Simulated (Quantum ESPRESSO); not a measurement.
# CSO (Cm) in Quantum ESPRESSO: notebook

One crystal, CSO, is run at these levels: r2SCAN; tasks: band structure, single point, equation of state.

Program: Quantum ESPRESSO 7.5. These are calculated values, not measurements. Logs are shortened: lines on timing, memory, paths and dates and some standing lists are left out, and cuts for length are marked.

**1. Starting point**

The structure is monoclinic, space group Cm (No. 8). The conventional cell has a = 5.201 Å, b = 7.256 Å, c = 4.245 Å, α = 90.00°, β = 102.67°, γ = 90.00°. S (site symmetry m) has 1 C at 1.56 Å as nearest neighbours. O (site symmetry m) has 1 C at 1.18 Å as nearest neighbours. 

The cell comes from a database or a generator and needn't be the stable form of this composition.

**2. Band structure, r2SCAN**

Input file pw.in:

```
&CONTROL
  calculation = 'scf'
  prefix = 'pwscf'
  outdir = './tmp'
  pseudo_dir = './pseudo'
  tprnfor = .true.
  tstress = .true.
  disk_io = 'low'
/
&SYSTEM
  ibrav = 0
  celldm(1) = 8
  nat = 3
  ntyp = 3
  ecutwfc = 88
  nbnd = 14
  input_dft = 'r2scan'
  occupations = 'smearing'
  smearing = 'fd'
  degauss = 0.00367493
  nosym = .true.
/
&ELECTRONS
  conv_thr = 1d-08
  electron_maxstep = 120
  mixing_beta = 0.5
/
ATOMIC_SPECIES
S     32.0600 S_ONCV_PBE-1.2.upf
O     15.9990 O_ONCV_PBE-1.2.upf
C     12.0110 C_ONCV_PBE-1.2.upf
CELL_PARAMETERS alat
  0.6143301209915  -0.8569579635264   0.0000000000000
  0.6143301209915   0.8569579635264   0.0000000000000
 -0.2199145155957   0.0000000000000   0.9783166476814
ATOMIC_POSITIONS crystal
S      0.3116820000    0.3116820000    0.9985050000
O      0.7837420000    0.7837420000    0.4364290000
C      0.5803870000    0.5803870000    0.2483450000
K_POINTS automatic
7 7 7 0 0 0
```

Input file bands.in:

```
&CONTROL
  calculation = 'bands'
  prefix = 'pwscf'
  outdir = './tmp'
  pseudo_dir = './pseudo'
  disk_io = 'low'
  verbosity = 'high'
/
&SYSTEM
  ibrav = 0
  celldm(1) = 8
  nat = 3
  ntyp = 3
  ecutwfc = 88
  nbnd = 14
  input_dft = 'r2scan'
  occupations = 'smearing'
  smearing = 'fd'
  degauss = 0.00367493
  nosym = .true.
/
&ELECTRONS
  conv_thr = 1d-08
  electron_maxstep = 120
  mixing_beta = 0.5
  diago_full_acc = .true.
  startingwfc = 'random'
/
ATOMIC_SPECIES
S     32.0600 S_ONCV_PBE-1.2.upf
O     15.9990 O_ONCV_PBE-1.2.upf
C     12.0110 C_ONCV_PBE-1.2.upf
CELL_PARAMETERS alat
  0.6143301209915  -0.8569579635264   0.0000000000000
  0.6143301209915   0.8569579635264   0.0000000000000
 -0.2199145155957   0.0000000000000   0.9783166476814
ATOMIC_POSITIONS crystal
S      0.3116820000    0.3116820000    0.9985050000
O      0.7837420000    0.7837420000    0.4364290000
C      0.5803870000    0.5803870000    0.2483450000
K_POINTS crystal
60
 0.0000000000  0.0000000000  0.0000000000 1
 0.0540681092  0.0540681092 -0.0779987721 1
 0.1081362183  0.1081362183 -0.1559975443 1
 0.1622043275  0.1622043275 -0.2339963164 1
 0.2162724367  0.2162724367 -0.3119950885 1
 0.2703405458  0.2703405458 -0.3899938607 1
 0.3244086550  0.3244086550 -0.4679926328 1
 0.3784767642  0.3784767642 -0.5459914049 1
 0.4364218653  0.4364218653 -0.4772406493 1
 0.4235451762  0.4235451762 -0.3814074839 1
 0.4106684870  0.4106684870 -0.2855743184 1
 0.3977917979  0.3977917979 -0.1897411530 1
 0.3849151088  0.3849151088 -0.0939079876 1
 0.3720384196  0.3720384196  0.0019251778 1
 0.3591617305  0.3591617305  0.0977583432 1
 0.3462850413  0.3462850413  0.1935915086 1
 0.3334083522  0.3334083522  0.2894246740 1
 0.3205316631  0.3205316631  0.3852578394 1
 0.2564253305  0.2564253305  0.4082062715 1
 0.1923189978  0.1923189978  0.4311547036 1
 0.1282126652  0.1282126652  0.4541031358 1
 0.0641063326  0.0641063326  0.4770515679 1
 0.0000000000  0.0000000000  0.5000000000 1
 0.0833333333 -0.0833333333  0.5000000000 1
 0.1666666667 -0.1666666667  0.5000000000 1
 0.2500000000 -0.2500000000  0.5000000000 1
 0.3333333333 -0.3333333333  0.5000000000 1
 0.4166666667 -0.4166666667  0.5000000000 1
 0.5000000000 -0.5000000000  0.5000000000 1
 0.5635781347 -0.4364218653  0.4772406493 1
 0.6794683369 -0.3205316631 -0.3852578394 1
 0.6215232358 -0.3784767642 -0.4540085951 1
 0.5972185887 -0.4027814113 -0.3632068760 1
 0.5729139415 -0.4270860585 -0.2724051570 1
 0.5486092943 -0.4513907057 -0.1816034380 1
 0.5243046472 -0.4756953528 -0.0908017190 1
 0.5000000000 -0.5000000000  0.0000000000 1
 0.4285714286 -0.4285714286  0.0000000000 1
 0.3571428571 -0.3571428571  0.0000000000 1
 0.2857142857 -0.2857142857  0.0000000000 1
 0.2142857143 -0.2142857143  0.0000000000 1
 0.1428571429 -0.1428571429  0.0000000000 1
 0.0714285714 -0.0714285714  0.0000000000 1
 0.0000000000  0.0000000000  0.0000000000 1
 0.0555555556  0.0000000000 -0.0555555556 1
 0.1111111111  0.0000000000 -0.1111111111 1
 0.1666666667  0.0000000000 -0.1666666667 1
 0.2222222222  0.0000000000 -0.2222222222 1
 0.2777777778  0.0000000000 -0.2777777778 1
 0.3333333333  0.0000000000 -0.3333333333 1
 0.3888888889  0.0000000000 -0.3888888889 1
 0.4444444444  0.0000000000 -0.4444444444 1
 0.5000000000  0.0000000000 -0.5000000000 1
 0.5000000000  0.0000000000  0.0000000000 1
 0.4166666667  0.0000000000  0.0000000000 1
 0.3333333333  0.0000000000  0.0000000000 1
 0.2500000000  0.0000000000  0.0000000000 1
 0.1666666667  0.0000000000  0.0000000000 1
 0.0833333333  0.0000000000  0.0000000000 1
 0.0000000000  0.0000000000  0.0000000000 1
```

Potentials or basis: SG15 PBE 1.2.

The run is started by

```console
$ OMP_NUM_THREADS=1 mpirun -n 2 pw.x -nk 2 -in pw.in > pw.out
$ OMP_NUM_THREADS=1 mpirun -n 2 pw.x -nk 2 -in bands.in > bands.out
```

pw.out:

```text
This program is part of the open-source Quantum ESPRESSO suite
     for quantum simulation of materials; please cite
         "P. Giannozzi et al., J. Phys.:Condens. Matter 21 395502 (2009);
         "P. Giannozzi et al., J. Phys.:Condens. Matter 29 465901 (2017);
         "P. Giannozzi et al., J. Chem. Phys. 152 154105 (2020);
     in publications or presentations arising from this work. More details at

     IMPORTANT: XC functional enforced from input :
     Exchange-correlation= R2SCAN
                           (   0   0   0   0   0 497 498)
     Any further DFT definition will be discarded
     Please, verify this is what you really want

     K-points division:     npool     =       2
     Subspace diagonalization in iterative solution of the eigenvalue problem:
     a serial algorithm will be used

     G-vector sticks info
     --------------------
     sticks:   dense  smooth     PW     G-vecs:    dense   smooth      PW
     Sum        1889    1889    545                58805    58805    9191

     Using Slab Decomposition

     bravais-lattice index     =            0
     lattice parameter (alat)  =       8.0000  a.u.
     unit-cell volume          =     527.4007 (a.u.)^3
     number of atoms/cell      =            3
     number of atomic types    =            3
     number of electrons       =        16.00
     number of Kohn-Sham states=           14
     kinetic-energy cutoff     =      88.0000  Ry
     charge density cutoff     =     352.0000  Ry
     scf convergence threshold =      1.0E-08
     mixing beta               =       0.5000
     number of iterations used =            8  plain     mixing
     Exchange-correlation= R2SCAN
                           (   0   0   0   0   0 497 498)

     celldm(1)=   8.000000  celldm(2)=   0.000000  celldm(3)=   0.000000
     celldm(4)=   0.000000  celldm(5)=   0.000000  celldm(6)=   0.000000

     crystal axes: (cart. coord. in units of alat)
               a(1) = (   0.614330  -0.856958   0.000000 )
               a(2) = (   0.614330   0.856958   0.000000 )
               a(3) = (  -0.219915   0.000000   0.978317 )

     reciprocal axes: (cart. coord. in units 2 pi/alat)
               b(1) = (  0.813895 -0.583459  0.182954 )
               b(2) = (  0.813895  0.583459  0.182954 )
               b(3) = ( -0.000000  0.000000  1.022164 )

     PseudoPot. # 1 for S  read from file:
     S_ONCV_PBE-1.2.upf
     Pseudo is Norm-conserving, Zval =  6.0
     Generated using ONCVPSP code by D. R. Hamann
     Using radial grid of  602 points,  4 beta functions with:
                l(1) =   0
                l(2) =   0
                l(3) =   1
                l(4) =   1

     PseudoPot. # 2 for O  read from file:
     O_ONCV_PBE-1.2.upf
     Pseudo is Norm-conserving, Zval =  6.0
     Generated using ONCVPSP code by D. R. Hamann
     Using radial grid of  602 points,  4 beta functions with:
                l(1) =   0
                l(2) =   0
                l(3) =   1
                l(4) =   1

     PseudoPot. # 3 for C  read from file:
     C_ONCV_PBE-1.2.upf
     Pseudo is Norm-conserving, Zval =  4.0
     Generated using ONCVPSP code by D. R. Hamann
     Using radial grid of  602 points,  4 beta functions with:
                l(1) =   0
                l(2) =   0
                l(3) =   1
                l(4) =   1

     atomic species   valence    mass     pseudopotential
     S                 6.00    32.06000     S ( 1.00)
     O                 6.00    15.99900     O ( 1.00)
     C                 4.00    12.01100     C ( 1.00)

     No symmetry found

   Cartesian axes

     site n.     atom                  positions (alat units)
         1        S      tau(   1) = (   0.1633655  -0.0000000   0.9768541  )
         2        O      tau(   2) = (   0.8669756   0.0000000   0.4269658  )
         3        C      tau(   3) = (   0.6584838   0.0000000   0.2429600  )

     number of k points=   172  Fermi-Dirac smearing, width (Ry)=  0.0037

     Number of k-points >= 100: set verbosity='high' to print them.

[... 1 lines left out ...]

     WARNING: libxc functional with ID  497 depends
      on external parameters: check the user_guide of
      QE if you need to modify them or to check their
      default values.

     WARNING: libxc functional with ID  498 depends
      on external parameters: check the user_guide of
      QE if you need to modify them or to check their
      default values.

     Initial potential from superposition of free atoms

     starting charge      15.9817, renormalised to      16.0000
     Starting wfcs are random

     Self-consistent Calculation

     iteration #  1     ecut=    88.00 Ry     beta= 0.50
     Davidson diagonalization with overlap
     ethr =  1.00E-02,  avg # of iterations = 10.2

     total energy              =     -63.67779131 Ry
     estimated scf accuracy    <      12.61987821 Ry

     iteration #  2     ecut=    88.00 Ry     beta= 0.50
     Davidson diagonalization with overlap
     ethr =  1.00E-02,  avg # of iterations =  1.0

     total energy              =     -63.70872425 Ry
     estimated scf accuracy    <       1.95097640 Ry

     iteration #  3     ecut=    88.00 Ry     beta= 0.50
     Davidson diagonalization with overlap
     ethr =  1.00E-02,  avg # of iterations =  1.0

     total energy              =     -63.72335682 Ry
     estimated scf accuracy    <       1.48576984 Ry

     iteration #  4     ecut=    88.00 Ry     beta= 0.50
     Davidson diagonalization with overlap
     ethr =  9.29E-03,  avg # of iterations =  1.0

     total energy              =     -63.75613435 Ry
     estimated scf accuracy    <       0.00585447 Ry

     iteration #  5     ecut=    88.00 Ry     beta= 0.50
     Davidson diagonalization with overlap
     ethr =  3.66E-05,  avg # of iterations =  3.6

     total energy              =     -63.75704739 Ry
     estimated scf accuracy    <       0.00053629 Ry

     iteration #  6     ecut=    88.00 Ry     beta= 0.50
     Davidson diagonalization with overlap
     ethr =  3.35E-06,  avg # of iterations =  4.2

     total energy              =     -63.75710815 Ry
     estimated scf accuracy    <       0.00050161 Ry

     iteration #  7     ecut=    88.00 Ry     beta= 0.50
     Davidson diagonalization with overlap
     ethr =  3.14E-06,  avg # of iterations =  1.0

     total energy              =     -63.75712396 Ry
     estimated scf accuracy    <       0.00004269 Ry

     iteration #  8     ecut=    88.00 Ry     beta= 0.50
     Davidson diagonalization with overlap
     ethr =  2.67E-07,  avg # of iterations =  1.0

     total energy              =     -63.75712520 Ry
     estimated scf accuracy    <       0.00000508 Ry

     iteration #  9     ecut=    88.00 Ry     beta= 0.50
     Davidson diagonalization with overlap
     ethr =  3.17E-08,  avg # of iterations =  1.2

     total energy              =     -63.75712542 Ry
     estimated scf accuracy    <       0.00000105 Ry

     iteration # 10     ecut=    88.00 Ry     beta= 0.50
     Davidson diagonalization with overlap
     ethr =  6.55E-09,  avg # of iterations =  1.7

     total energy              =     -63.75712548 Ry
     estimated scf accuracy    <       0.00000009 Ry

     iteration # 11     ecut=    88.00 Ry     beta= 0.50
     Davidson diagonalization with overlap
     ethr =  5.43E-10,  avg # of iterations =  2.1

     End of self-consistent calculation

     Number of k-points >= 100: set verbosity='high' to print the bands.

     the Fermi energy is     1.9376 ev

!    total energy              =     -63.75712550 Ry
     estimated scf accuracy    <          4.3E-09 Ry
     smearing contrib. (-TS)   =      -0.00000000 Ry
     internal energy E=F+TS    =     -63.75712550 Ry

     The total energy is F=E-TS. E is the sum of the following terms:
     one-electron contribution =     -44.54483779 Ry
     hartree contribution      =      26.75587886 Ry
     xc contribution           =     -14.73989525 Ry
     ewald contribution        =     -31.22827131 Ry

     convergence has been achieved in  11 iterations

     Forces acting on atoms (cartesian axes, Ry/au):

     atom    1 type  1   force =     0.00415331    0.00000002    0.00369516
     atom    2 type  2   force =    -0.05453311    0.00000038   -0.04735462
     atom    3 type  3   force =     0.05037980   -0.00000039    0.04365946

     Total force =     0.098445     Total SCF correction =     0.000010

     Computing stress (Cartesian axis) and pressure

          total   stress  (Ry/bohr**3)                   (kbar)     P=      -17.47
  -0.00017555   0.00000000  -0.00015417          -25.82        0.00      -22.68
   0.00000000  -0.00002899   0.00000000            0.00       -4.27        0.00
  -0.00015417   0.00000000  -0.00015168          -22.68        0.00      -22.31

=------------------------------------------------------------------------------=
   JOB DONE.
=------------------------------------------------------------------------------=
```

Wall time 11 min (2 MPI ranks of Arm Neoverse V2, shared host); peak memory 0.52 GiB.

Results:

| Item | Value |
| --- | --- |
| Free energy | -867.4599 eV |
| Pressure | -1.7 GPa |
| Largest force | 1.857 eV/Å |
| Band gap on the k mesh | 5.41 eV, indirect (least direct gap 5.49 eV) |
| Band gap along the path | 5.40 eV, indirect (least direct gap 5.48 eV) |

Forces on the atoms (eV/Å):
```
S    0.107  0.000  0.095
O   -1.402  0.000 -1.218
C    1.295  0.000  1.123
```

Stress tensor (GPa, compression positive):
```
-2.58  0.00 -2.27
 0.00 -0.43  0.00
-2.27  0.00 -2.23
```

Levels at the corners of the path, in eV from the valence-band top:
| point | band 6 | band 7 | band 8 | band 9 | band 10 | band 11 |
| --- | --- | --- | --- | --- | --- | --- |
| Γ | -4.21 | -0.18 | -0.07 | 5.44 | 5.45 | 6.15 |
| Y | -4.44 | -0.34 | -0.31 | 5.81 | 5.97 | 7.89 |
| F | -4.51 | -0.47 | -0.44 | 6.06 | 6.21 | 8.27 |
| H | -4.31 | -0.21 | -0.13 | 5.61 | 5.74 | 7.67 |
| Z | -4.27 | -0.51 | -0.02 | 5.69 | 6.15 | 8.54 |
| I | -4.48 | -0.53 | -0.46 | 6.11 | 6.27 | 8.34 |
| F1 | -4.51 | -0.47 | -0.44 | 6.06 | 6.21 | 8.27 |
| H1 | -4.31 | -0.21 | -0.13 | 5.61 | 5.74 | 7.67 |
| Y1 | -4.44 | -0.34 | -0.31 | 5.81 | 5.97 | 7.89 |
| X | -4.23 | -0.22 | -0.18 | 5.41 | 5.73 | 7.59 |
| Γ | -4.21 | -0.18 | -0.07 | 5.44 | 5.45 | 6.15 |
| N | -4.31 | -0.17 | -0.07 | 5.48 | 5.78 | 7.66 |
| M | -4.27 | -0.41 | 0.00 | 5.60 | 5.96 | 8.61 |
| Γ | -4.21 | -0.18 | -0.07 | 5.44 | 5.45 | 6.15 |

Caveat: the potentials were made for another functional, which shifts forces and pressure.

**3. Single point, r2SCAN, 24.49 Å³/atom**

pw.in: that of step 2 with these lines changed.

```diff
@@ -7,3 +7,3 @@
   tstress = .true.
-  disk_io = 'low'
+  disk_io = 'nowf'
 /
@@ -11,3 +11,2 @@
   ibrav = 0
-  celldm(1) = 8
   nat = 3
@@ -21,2 +20,5 @@
   nosym = .true.
+  nr1 = 60
+  nr2 = 60
+  nr3 = 60
 /
@@ -31,6 +33,6 @@
 C     12.0110 C_ONCV_PBE-1.2.upf
-CELL_PARAMETERS alat
-  0.6143301209915  -0.8569579635264   0.0000000000000
-  0.6143301209915   0.8569579635264   0.0000000000000
- -0.2199145155957   0.0000000000000   0.9783166476814
+CELL_PARAMETERS angstrom
+   2.5476252663   -3.5538022400    0.0000000000
+   2.5476252663    3.5538022400    0.0000000000
+  -0.9119848714    0.0000000000    4.0570763583
 ATOMIC_POSITIONS crystal
@@ -40,2 +42,2 @@
 K_POINTS automatic
-7 7 7 0 0 0
+4 4 4 0 0 0
```

Potentials or basis: SG15 PBE 1.2.

The run is started by

```console
$ OMP_NUM_THREADS=1 mpirun -n 2 pw.x -nk 2 -in pw.in > pw.out
```

Wall time 1.9 min (2 MPI ranks of Arm Neoverse V2, shared host); peak memory 0.34 GiB.

The run converged. Its results:

```
Free energy            : -867.4529 eV
Pressure               : 2.3 GPa
Largest force          : 1.674 eV/Å
Band gap on the k mesh : 5.58 eV, indirect (least direct gap 5.69 eV)
```

Caveat: the potentials were made for another functional, which shifts forces and pressure.

(Continued in part 2 of 2.)
